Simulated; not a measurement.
# GeH₂ (singlet): one geometry, many settings at distance Ge1–H3 = 1.750 Å

Aim: run GeH₂ (singlet) at one geometry under a spread of methods and options, and see what each costs and gives.

The runs use an electronic-structure code, Gaussian basis; the settings change from run to run.

17 further runs of the same task are left out: 1 for a mislabelled method, 13 that didn't finish, 3 set aside as unsound or not needed.

## 1. What is computed

The geometry derives from a PBE0/def2-TZVP stationary point (not a proven minimum). One bond is set to the value named and the two fragments are kept rigid. No spin-orbit coupling is included. The filled d shell of Ge may be among the frozen orbitals whatever the setting's name suggests; the logs give the count.

3 atoms, charge 0, spin multiplicity 1.

Atoms are counted from 1 here; the program's logs count them from 0.

Bond lengths: Ge1–H2 1.594 Å, Ge1–H3 1.750 Å. Angles: H2–Ge1–H3 90.6°.

Coordinates:

```
Ge    0.0000   -0.0317   -0.0015
H     0.0000    1.0891   -1.1350
H     0.0000    1.1987    1.2429
```

## 2. HF/cc-pVDZ

in.yaml reads:

```yaml
crystal:
  periodic: [false, false, false]
  atoms:
    - {symbol: Ge, position_ang: [0.000000, -0.031746, -0.001497]}
    - {symbol: H, position_ang: [0.000000, 1.089104, -1.134985]}
    - {symbol: H, position_ang: [0.000000, 1.198728, 1.242864]}
basis:
  gaussian: {orbitals: cc-pVDZ}
magnetization: {spin_polarized: false}
hamiltonian: {xc: hf}
accuracy: high
output: {orbitals: {seedname: orbitals}}
```

Command:

```sh
> dft run in.yaml --threads 1 --pin off --events-out ev --progress --plain --max-ram 2393MiB
```

Log:

```text
Functional definition: HF
  name "HF"
  cite "Fock, Z. Phys. 61, 126 (1930) doi:10.1007/BF01340294"
  parent pbe
  exchange = exact_x
  correlation = 0
730 factors; integrals over basis functions are off by at most 4.4e-9 eV
mean field evaluation 1: about -56502.4484 eV, gradient 6.9e0 eV
mean field evaluation 2: about -56502.4552 eV, gradient 6.9e0 eV
mean field evaluation 4: about -56502.7458 eV, gradient 5.5e-1 eV
mean field evaluation 8: about -56502.7485 eV, gradient 2.3e-4 eV
mean field -56502.74845952 eV, -2076.4377069488 hartree, gradient 8.2e-9 eV, S^2 0.000000; 0 other end points of the search recorded, 0 dependent functions left out
reference -56502.74845952 eV, -2076.4377069488 hartree; 17, 17 occupied and 20, 20 virtual orbitals, 730 factors
Total energy: -56502.74845952 eV, -2076.4377069488 hartree
```

Wall time 0.66 s (1 thread of Intel Xeon Platinum 8488C, shared host).

## 3. CISD/pcseg-2

in.yaml reads:

```yaml
crystal:
  periodic: [false, false, false]
  atoms:
    - {symbol: Ge, position_ang: [0.000000, -0.031746, -0.001497]}
    - {symbol: H, position_ang: [0.000000, 1.089104, -1.134985]}
    - {symbol: H, position_ang: [0.000000, 1.198728, 1.242864]}
basis:
  gaussian: {orbitals: pcseg-2}
correlation: {active_space: {ras: {orbitals: [3, 0, 54], electrons: 6, max_holes: 2, max_particles: 2}, fixed_orbitals: true}}
```

The command is unchanged.

Log:

```text
Functional definition: HF
  name "HF"
  cite "Fock, Z. Phys. 61, 126 (1930) doi:10.1007/BF01340294"
  parent pbe
  exchange = exact_x
  correlation = 0
447 factors; integrals over basis functions are off by at most 1.2e-3 eV
mean field evaluation 1: about -56503.5406 eV, gradient 7.7e0 eV
mean field evaluation 2: about -56503.5705 eV, gradient 7.7e0 eV
mean field evaluation 4: about -56503.9408 eV, gradient 1.1e0 eV
mean field evaluation 8: about -56503.9460 eV, gradient 1.5e-3 eV
mean field -56503.94598029 eV, -2076.4817150254 hartree, gradient 9.1e-6 eV, S^2 0.000000; 0 other end points of the search recorded, 0 dependent functions left out
reference -56503.94598029 eV, -2076.4817150254 hartree; 17, 17 occupied and 54, 54 virtual orbitals, 447 factors
state -56507.28634632 eV, -2076.6044712128 hartree
Total energy: -56507.28634632 eV, -2076.6044712128 hartree
```

It took 1.2 s on 1 thread of Intel Xeon Platinum 8488C, shared host.

From the report: 19,495 determinants.

## 4. CCSDT/def2-SVP

in.yaml reads:

```yaml
crystal:
  periodic: [false, false, false]
  atoms:
    - {symbol: Ge, position_ang: [0.000000, -0.031746, -0.001497]}
    - {symbol: H, position_ang: [0.000000, 1.089104, -1.134985]}
    - {symbol: H, position_ang: [0.000000, 1.198728, 1.242864]}
basis:
  gaussian: {orbitals: def2-SVP, fitting: {mean_field: def2-universal-jkfit}}
magnetization: {spin_polarized: true, initial_magnetization: 0}
hamiltonian: {xc: {name: B3LYP}}
correlation: {method: ccsdt, electrons: outside_noble_gas}
accuracy: high
```

The command is unchanged.

Log:

```text
Functional definition: B3LYP
  name "B3LYP"
  cite "Stephens, Devlin, Chabalowski & Frisch, J. Phys. Chem. 98, 11623 (1994) doi:10.1021/j100096a001"
  cite "Becke, Phys. Rev. A 38, 3098 (1988) doi:10.1103/PhysRevA.38.3098"
  cite "Lee, Yang & Parr, Phys. Rev. B 37, 785 (1988) doi:10.1103/PhysRevB.37.785"
  cite "Vosko, Wilk & Nusair, Can. J. Phys. 58, 1200 (1980) doi:10.1139/p80-159"
  parameter a0 = 0.2
  parameter ax = 0.72
  parameter ac = 0.81
  exchange = (1 - a0 - ax)*slater_x + ax*b88_x + a0*exact_x
  correlation = (1 - ac)*vwn_rpa_c + ac*lyp_c
302 factors; integrals over basis functions are off by at most 5.0e-1 eV
mean field evaluation 1: about -56542.8152 eV, gradient 1.0e1 eV
mean field evaluation 2: about -56542.8155 eV, gradient 1.0e1 eV
mean field evaluation 4: about -56543.3056 eV, gradient 1.2e0 eV
mean field evaluation 8: about -56543.3090 eV, gradient 6.7e-3 eV
mean field evaluation 16: about -56543.3090 eV, gradient 6.7e-9 eV
mean field -56543.30901859 eV, -2077.9282800019 hartree, gradient 6.7e-9 eV, S^2 0.000000; 2 other end points of the search recorded, 0 dependent functions left out
14 core orbitals not correlated: weight in the atoms' cores, before any rotation towards them, 0.999 or more for the frozen orbitals, at most 0.000 for the correlated occupied ones
reference -56496.06980948 eV, -2076.1922710867 hartree; 3, 3 occupied and 25, 25 virtual orbitals, 302 factors
second order -2.41145339 eV of doubles, -0.13453712 eV of singles
cycle   1  -2.99165336 eV  change   -4.5e-1 eV  update   6.2e-2
cycle   2  -3.26474168 eV  change   -2.7e-1 eV  update   2.8e-2
cycle   3  -3.27603361 eV  change   -1.1e-2 eV  update   8.7e-3
cycle   4  -3.27941924 eV  change   -3.4e-3 eV  update   4.4e-3
cycle   5  -3.27881043 eV  change    6.1e-4 eV  update   1.5e-3
cycle   6  -3.27853006 eV  change    2.8e-4 eV  update   6.5e-4
cycle   7  -3.27895927 eV  change   -4.3e-4 eV  update   2.7e-4
cycle   8  -3.27889731 eV  change    6.2e-5 eV  update   8.8e-5
cycle   9  -3.27884163 eV  change    5.6e-5 eV  update   2.9e-5
cycle  10  -3.27885872 eV  change   -1.7e-5 eV  update   1.0e-5
cycle  11  -3.27886052 eV  change   -1.8e-6 eV  update   3.8e-6
cycle  12  -3.27886011 eV  change    4.1e-7 eV  update   1.6e-6
cycle  13  -3.27885842 eV  change    1.7e-6 eV  update   5.8e-7
cycle  14  -3.27885855 eV  change   -1.3e-7 eV  update   2.0e-7
cycle  15  -3.27885863 eV  change   -8.7e-8 eV  update   8.1e-8
cycle  16  -3.27885874 eV  change   -1.1e-7 eV  update   3.5e-8
cycle  17  -3.27885877 eV  change   -2.4e-8 eV  update   2.0e-8
cycle  18  -3.27885870 eV  change    7.0e-8 eV  update   2.1e-8
cycle  19  -3.27885868 eV  change    1.9e-8 eV  update   7.9e-9
cycle  20  -3.27885867 eV  change    1.0e-8 eV  update   3.2e-9
cycle  21  -3.27885867 eV  change    1.1e-9 eV  update   1.3e-9
cycle  22  -3.27885867 eV  change  -4.9e-10 eV  update  4.8e-10
cycle  23  -3.27885867 eV  change  -2.9e-10 eV  update  1.8e-10
Total energy: -56499.34866814 eV, -2076.3127669202 hartree
```

Wall time 3.2 s (1 thread of Intel Xeon Platinum 8488C, shared host).

From the report: ⟨S²⟩ of the determinant 0.000 (pure singlet: 0.00); correlation -3.2789 eV; T1 0.018; largest double amplitude 0.09. The orbitals are Kohn-Sham ones, so correlation energy and T1 don't compare with those on Hartree-Fock orbitals.

## 5. NEVPT2(4,6)/aug-cc-pVDZ

in.yaml reads:

```yaml
crystal:
  periodic: [false, false, false]
  atoms:
    - {symbol: Ge, position_ang: [0.000000, -0.031746, -0.001497]}
    - {symbol: H, position_ang: [0.000000, 1.089104, -1.134985]}
    - {symbol: H, position_ang: [0.000000, 1.198728, 1.242864]}
basis:
  gaussian: {orbitals: aug-cc-pVDZ}
correlation: {method: sc_nevpt2, electrons: outside_noble_gas, active_space: {window: {electrons: 4, orbitals: 6}}}
```

Launched as before.

Log:

```text
Functional definition: HF
  name "HF"
  cite "Fock, Z. Phys. 61, 126 (1930) doi:10.1007/BF01340294"
  parent pbe
  exchange = exact_x
  correlation = 0
576 factors; integrals over basis functions are off by at most 8.4e-4 eV
mean field evaluation 1: about -56502.4146 eV, gradient 7.2e0 eV
mean field evaluation 2: about -56502.4148 eV, gradient 7.2e0 eV
mean field evaluation 4: about -56502.7748 eV, gradient 6.5e-1 eV
mean field evaluation 8: about -56502.7785 eV, gradient 2.5e-4 eV
mean field -56502.77853666 eV, -2076.4388122635 hartree, gradient 8.1e-7 eV, S^2 0.000000; 0 other end points of the search recorded, 0 dependent functions left out; unrestricted orbitals would lower it
reference -56502.77853666 eV, -2076.4388122635 hartree; 17, 17 occupied and 37, 37 virtual orbitals, 576 factors
state -56504.10715143 eV, -2076.4876379557 hartree
state -56504.10715143 eV, -2076.4876379557 hartree; corrected -56505.47821517 eV, -2076.5380236186 hartree
Total energy: -56505.47821517 eV, -2076.5380236186 hartree
```

Wall time 3 s (1 thread of Intel Xeon Platinum 8488C, shared host).

From the report: 125 determinants; active occupations 1.96, 1.91, 0.06, 0.04, 0.01, 0.01.

## 6. CCSDT(Q)/B on RHF/def2-mTZVP

in.yaml reads:

```yaml
crystal:
  periodic: [false, false, false]
  atoms:
    - {symbol: Ge, position_ang: [0.000000, -0.031746, -0.001497]}
    - {symbol: H, position_ang: [0.000000, 1.089104, -1.134985]}
    - {symbol: H, position_ang: [0.000000, 1.198728, 1.242864]}
basis:
  gaussian: {orbitals: def2-mTZVP}
magnetization: {spin_polarized: false}
correlation: {method: ccsdt_q_b, electrons: outside_noble_gas}
```

Launched as before.

Log:

```text
Functional definition: HF
  name "HF"
  cite "Fock, Z. Phys. 61, 126 (1930) doi:10.1007/BF01340294"
  parent pbe
  exchange = exact_x
  correlation = 0
632 factors; integrals over basis functions are off by at most 2.0e-7 eV
mean field evaluation 1: about -56503.1476 eV, gradient 7.5e0 eV
mean field evaluation 2: about -56503.1478 eV, gradient 7.5e0 eV
mean field evaluation 4: about -56503.4573 eV, gradient 1.6e0 eV
mean field evaluation 8: about -56503.4632 eV, gradient 1.2e-3 eV
mean field evaluation 16: about -56503.4632 eV, gradient 2.5e-6 eV
mean field -56503.46323875 eV, -2076.4639746012 hartree, gradient 2.5e-6 eV, S^2 0.000000; 0 other end points of the search recorded, 0 dependent functions left out; unrestricted orbitals would lower it
14 core orbitals not correlated: weight in the atoms' cores, before any rotation towards them, 1.000 or more for the frozen orbitals, at most 0.000 for the correlated occupied ones
reference -56503.46323875 eV, -2076.4639746012 hartree; 3, 3 occupied and 25, 25 virtual orbitals, 632 factors
second order -1.96844948 eV of doubles, -0.00000000 eV of singles
cycle   1  -2.40422293 eV  change   -4.4e-1 eV  update   6.8e-2
cycle   2  -2.70293451 eV  change   -3.0e-1 eV  update   3.2e-2
cycle   3  -2.72418383 eV  change   -2.1e-2 eV  update   9.0e-3
cycle   4  -2.72706469 eV  change   -2.9e-3 eV  update   3.9e-3
cycle   5  -2.72620093 eV  change    8.6e-4 eV  update   1.3e-3
cycle   6  -2.72569651 eV  change    5.0e-4 eV  update   5.5e-4
cycle   7  -2.72615390 eV  change   -4.6e-4 eV  update   2.5e-4
cycle   8  -2.72609447 eV  change    5.9e-5 eV  update   9.1e-5
cycle   9  -2.72602981 eV  change    6.5e-5 eV  update   3.0e-5
cycle  10  -2.72605775 eV  change   -2.8e-5 eV  update   9.2e-6
cycle  11  -2.72605838 eV  change   -6.3e-7 eV  update   3.2e-6
cycle  12  -2.72605854 eV  change   -1.6e-7 eV  update   1.5e-6
cycle  13  -2.72605707 eV  change    1.5e-6 eV  update   5.1e-7
cycle  14  -2.72605726 eV  change   -1.9e-7 eV  update   2.0e-7
perturbative correction -0.00170057 eV, -0.0000624948 hartree
Total energy: -56506.19099658 eV, -2076.5642178524 hartree
```

Run time: 1.2 s. Hardware: 1 thread of Intel Xeon Platinum 8488C, shared host.

From the report: correlation -2.7278 eV; T1 0.016; largest double amplitude 0.09.

## 7. HF/6-31G*

Edit in.yaml of step 6 so:

```diff
@@ -7,4 +7,5 @@
 basis:
-  gaussian: {orbitals: def2-mTZVP}
-magnetization: {spin_polarized: false}
-correlation: {method: ccsdt_q_b, electrons: outside_noble_gas}
+  gaussian: {orbitals: "6-31G*"}
+magnetization: {spin_polarized: true, initial_magnetization: 0}
+hamiltonian: {xc: hf}
+output: {forces: true, orbitals: {seedname: orbitals}}
```

The command is unchanged.

Log:

```text
Functional definition: HF
  name "HF"
  cite "Fock, Z. Phys. 61, 126 (1930) doi:10.1007/BF01340294"
  parent pbe
  exchange = exact_x
  correlation = 0
374 factors; integrals over basis functions are off by at most 4.7e-4 eV
mean field evaluation 1: about -56495.4571 eV, gradient 4.7e0 eV
mean field evaluation 2: about -56495.4572 eV, gradient 4.7e0 eV
mean field evaluation 4: about -56495.7180 eV, gradient 9.0e-1 eV
mean field evaluation 8: about -56495.7208 eV, gradient 7.9e-6 eV
mean field evaluation 16: about -56495.4571 eV, gradient 4.7e0 eV
mean field evaluation 32: about -56494.3486 eV, gradient 4.6e0 eV
mean field -56495.73568551 eV, -2076.1799922576 hartree, gradient 2.0e-5 eV, S^2 0.170609; 3 other end points of the search recorded, 0 dependent functions left out
the calculation of the forces begins
reference -56495.73568551 eV, -2076.1799922576 hartree; 17, 17 occupied and 22, 22 virtual orbitals, 374 factors
Total energy: -56495.73568551 eV, -2076.1799922576 hartree
Atom 0 at     0.000000    -0.031746    -0.001497 Å, force    -0.000001     1.551253     1.181769 eV/Å
Atom 1 at     0.000000     1.089104    -1.134985 Å, force     0.000001    -0.199904     0.007683 eV/Å
Atom 2 at     0.000000     1.198728     1.242864 Å, force     0.000000    -1.351349    -1.189452 eV/Å
Dipole moment:     0.000000    -0.052681    -0.079261 e Å
```

Wall time 0.75 s (1 thread of Intel Xeon Platinum 8488C, shared host).

From the report: ⟨S²⟩ of the determinant 0.171 (pure singlet: 0.00).

## 8. HF/cc-pVTZ-DK

in.yaml reads:

```yaml
crystal:
  periodic: [false, false, false]
  atoms:
    - {symbol: Ge, position_ang: [0.000000, -0.031746, -0.001497]}
    - {symbol: H, position_ang: [0.000000, 1.089104, -1.134985]}
    - {symbol: H, position_ang: [0.000000, 1.198728, 1.242864]}
basis:
  gaussian: {orbitals: cc-pVTZ-DK}
magnetization: {spin_polarized: false}
hamiltonian: {xc: hf}
scf: {lower_state_search: light}
output: {orbitals: {seedname: orbitals}}
```

Same command.

Log:

```text
Functional definition: HF
  name "HF"
  cite "Fock, Z. Phys. 61, 126 (1930) doi:10.1007/BF01340294"
  parent pbe
  exchange = exact_x
  correlation = 0
595 factors; their error is unknown
mean field evaluation 1: about -57093.7622 eV, gradient 7.9e0 eV
mean field evaluation 2: about -57094.0893 eV, gradient 2.7e0 eV
mean field evaluation 4: about -57094.1259 eV, gradient 2.1e-1 eV
mean field evaluation 8: about -57095.2328 eV, gradient 1.4e-1 eV
mean field evaluation 16: about -57095.2332 eV, gradient 1.3e-5 eV
mean field -57095.23315054 eV, -2098.2111177433 hartree, gradient 1.3e-5 eV, S^2 0.000000; 0 other end points of the search recorded, 0 dependent functions left out
reference -57095.23315054 eV, -2098.2111177433 hartree; 17, 17 occupied and 54, 54 virtual orbitals, 595 factors
Total energy: -57095.23315054 eV, -2098.2111177433 hartree
Relativity: scalar
```

It took 0.36 s on 1 thread of Intel Xeon Platinum 8488C, shared host.

## 9. NEVPT2(2,6)/6-31G*

in.yaml reads:

```yaml
crystal:
  periodic: [false, false, false]
  atoms:
    - {symbol: Ge, position_ang: [0.000000, -0.031746, -0.001497]}
    - {symbol: H, position_ang: [0.000000, 1.089104, -1.134985]}
    - {symbol: H, position_ang: [0.000000, 1.198728, 1.242864]}
basis:
  gaussian: {orbitals: "6-31G*"}
hamiltonian: {pseudopotentials: {relativity: none}}
correlation: {method: sc_nevpt2, electrons: outside_noble_gas, active_space: {window: {electrons: 2, orbitals: 6}, states: [{multiplicity: 1, weights: [1, 1, 1]}], root: 2}}
```

Launched as before.

Log:

```text
Functional definition: HF
  name "HF"
  cite "Fock, Z. Phys. 61, 126 (1930) doi:10.1007/BF01340294"
  parent pbe
  exchange = exact_x
  correlation = 0
628 factors; integrals over basis functions are off by at most 1.0e-7 eV
mean field evaluation 1: about -56495.4483 eV, gradient 6.6e0 eV
mean field evaluation 2: about -56495.4553 eV, gradient 6.6e0 eV
mean field evaluation 4: about -56495.7181 eV, gradient 1.3e0 eV
mean field evaluation 8: about -56495.7209 eV, gradient 6.5e-4 eV
mean field -56495.72087332 eV, -2076.1794479195 hartree, gradient 2.8e-6 eV, S^2 0.000000; 0 other end points of the search recorded, 0 dependent functions left out; unrestricted orbitals would lower it
reference -56495.72087332 eV, -2076.1794479195 hartree; 17, 17 occupied and 22, 22 virtual orbitals, 628 factors
state -56496.22505587 eV, -2076.1979762865 hartree
state -56493.19581020 eV, -2076.0866535613 hartree
state -56489.87591438 eV, -2075.9646496405 hartree
state -56496.22505587 eV, -2076.1979762865 hartree; corrected -56497.76570614 eV, -2076.2545941397 hartree
state -56493.19581020 eV, -2076.0866535613 hartree; corrected -56495.09868455 eV, -2076.1565829041 hartree
state -56489.87591438 eV, -2075.9646496405 hartree; corrected -56491.63349653 eV, -2076.0292395931 hartree
Total energy: -56491.63349653 eV, -2076.0292395931 hartree
```

Wall time 2.1 s (1 thread of Intel Xeon Platinum 8488C, shared host).

From the report: 20 determinants; active occupations (of the averaged states) 0.99, 0.98, 0.02, 0.01, 0.01, 0.00.

## 10. CCSD(T) on RHF/def2-mTZVP

in.yaml reads:

```yaml
crystal:
  periodic: [false, false, false]
  atoms:
    - {symbol: Ge, position_ang: [0.000000, -0.031746, -0.001497]}
    - {symbol: H, position_ang: [0.000000, 1.089104, -1.134985]}
    - {symbol: H, position_ang: [0.000000, 1.198728, 1.242864]}
basis:
  gaussian: {orbitals: def2-mTZVP}
magnetization: {spin_polarized: false}
correlation: {method: ccsd_t, electrons: all}
accuracy: high
output: {forces: true}
```

Same command.

Log:

```text
Functional definition: HF
  name "HF"
  cite "Fock, Z. Phys. 61, 126 (1930) doi:10.1007/BF01340294"
  parent pbe
  exchange = exact_x
  correlation = 0
690 factors; integrals over basis functions are off by at most 4.4e-9 eV
mean field evaluation 1: about -56503.0337 eV, gradient 7.4e0 eV
mean field evaluation 2: about -56503.1362 eV, gradient 7.7e0 eV
mean field evaluation 4: about -56503.4556 eV, gradient 1.7e0 eV
mean field evaluation 8: about -56503.4632 eV, gradient 6.9e-4 eV
mean field evaluation 16: about -56503.0337 eV, gradient 7.4e0 eV
mean field -56503.46323879 eV, -2076.4639746024 hartree, gradient 2.3e-8 eV, S^2 0.000000; 0 other end points of the search recorded, 0 dependent functions left out; unrestricted orbitals would lower it
reference -56503.46323879 eV, -2076.4639746024 hartree; 17, 17 occupied and 25, 25 virtual orbitals, 690 factors
second order -9.05428170 eV of doubles, -0.00000000 eV of singles
cycle   1  -8.48471085 eV  change    5.7e-1 eV  update   8.5e-2
cycle   2  -8.98647560 eV  change   -5.0e-1 eV  update   3.3e-2
cycle   3  -9.02247866 eV  change   -3.6e-2 eV  update   1.6e-2
cycle   4  -9.01165784 eV  change    1.1e-2 eV  update   4.1e-3
cycle   5  -9.01743482 eV  change   -5.8e-3 eV  update   1.3e-3
cycle   6  -9.01725144 eV  change    1.8e-4 eV  update   4.3e-4
cycle   7  -9.01693849 eV  change    3.1e-4 eV  update   1.4e-4
cycle   8  -9.01699173 eV  change   -5.3e-5 eV  update   4.5e-5
cycle   9  -9.01701955 eV  change   -2.8e-5 eV  update   1.3e-5
cycle  10  -9.01701014 eV  change    9.4e-6 eV  update   5.2e-6
cycle  11  -9.01701553 eV  change   -5.4e-6 eV  update   1.9e-6
cycle  12  -9.01701414 eV  change    1.4e-6 eV  update   6.4e-7
cycle  13  -9.01701407 eV  change    7.3e-8 eV  update   1.5e-7
cycle  14  -9.01701428 eV  change   -2.1e-7 eV  update   5.4e-8
cycle  15  -9.01701420 eV  change    7.5e-8 eV  update   3.4e-8
cycle  16  -9.01701421 eV  change   -5.5e-9 eV  update   1.8e-8
cycle  17  -9.01701386 eV  change    3.5e-7 eV  update   8.9e-8
cycle  18  -9.01701382 eV  change    3.8e-8 eV  update   3.7e-8
cycle  19  -9.01701380 eV  change    2.1e-8 eV  update   8.0e-9
cycle  20  -9.01701381 eV  change   -1.0e-8 eV  update   2.4e-9
cycle  21  -9.01701381 eV  change    1.8e-9 eV  update  7.9e-10
perturbative correction -0.23474811 eV, -0.0086268341 hartree
the calculation of the forces begins
Total energy: -56512.71500071 eV, -2076.8039705821 hartree
Atom 0 at     0.000000    -0.031746    -0.001497 Å, force    -0.000000     0.874936     1.082543 eV/Å
Atom 1 at     0.000000     1.089104    -1.134985 Å, force     0.000000     0.097167    -0.111814 eV/Å
Atom 2 at     0.000000     1.198728     1.242864 Å, force    -0.000000    -0.972103    -0.970729 eV/Å
Dipole moment:     0.000000    -0.063520    -0.063333 e Å
```

Run time: 7 s. Hardware: 1 thread of Intel Xeon Platinum 8488C, shared host; peak memory 0.27 GiB.

From the report: correlation -9.2518 eV; T1 0.009; largest double amplitude 0.08.

## 11. All runs side by side

Where basis and cores are those of an earlier FCI/cc-pVDZ run (-56505.8537 eV), and the state is the same kind, the miss against it is given.

| level | correlated | functions | energy (eV) | from FCI (meV) | time |
| --- | --- | --- | --- | --- | --- |
| HF/cc-pVDZ |  | 37 | -56502.7485 | 3105.2 | 0.66 s |
| CISD/pcseg-2 | outside noble gas | 71 | -56507.2863 |  | 1.2 s |
| CCSDT/def2-SVP (on B3LYP orbitals) | outside noble gas | 42 | -56499.3487 |  | 3.2 s |
| NEVPT2(4,6)/aug-cc-pVDZ | outside noble gas | 54 | -56505.4782 |  | 3 s |
| CCSDT(Q)/B on RHF/def2-mTZVP | outside noble gas | 42 | -56506.1910 |  | 1.2 s |
| HF/6-31G* |  | 39 | -56495.7357 |  | 0.75 s |
| HF/cc-pVTZ-DK |  | 71 | -57095.2332 |  | 0.36 s |
| NEVPT2(2,6)/6-31G* (excited root 2 of an average) | outside noble gas | 39 | -56491.6335 |  | 2.1 s |
| CCSD(T) on RHF/def2-mTZVP | all | 42 | -56512.7150 |  | 7 s |

## 12. What came out

```
quantity                           value
    runs                               9
quickest           HF/cc-pVTZ-DK, 0.36 s
 slowest  CCSD(T) on RHF/def2-mTZVP, 7 s
```

In words: Total energies in different bases, with other cores or another treatment of relativity can't be set against each other. CCSD(T) on RHF/def2-mTZVP took 19 times as long as HF/cc-pVTZ-DK; the jobs differ in more than the method. Hartree-Fock, CASSCF and CASCI lack dynamic correlation by design.
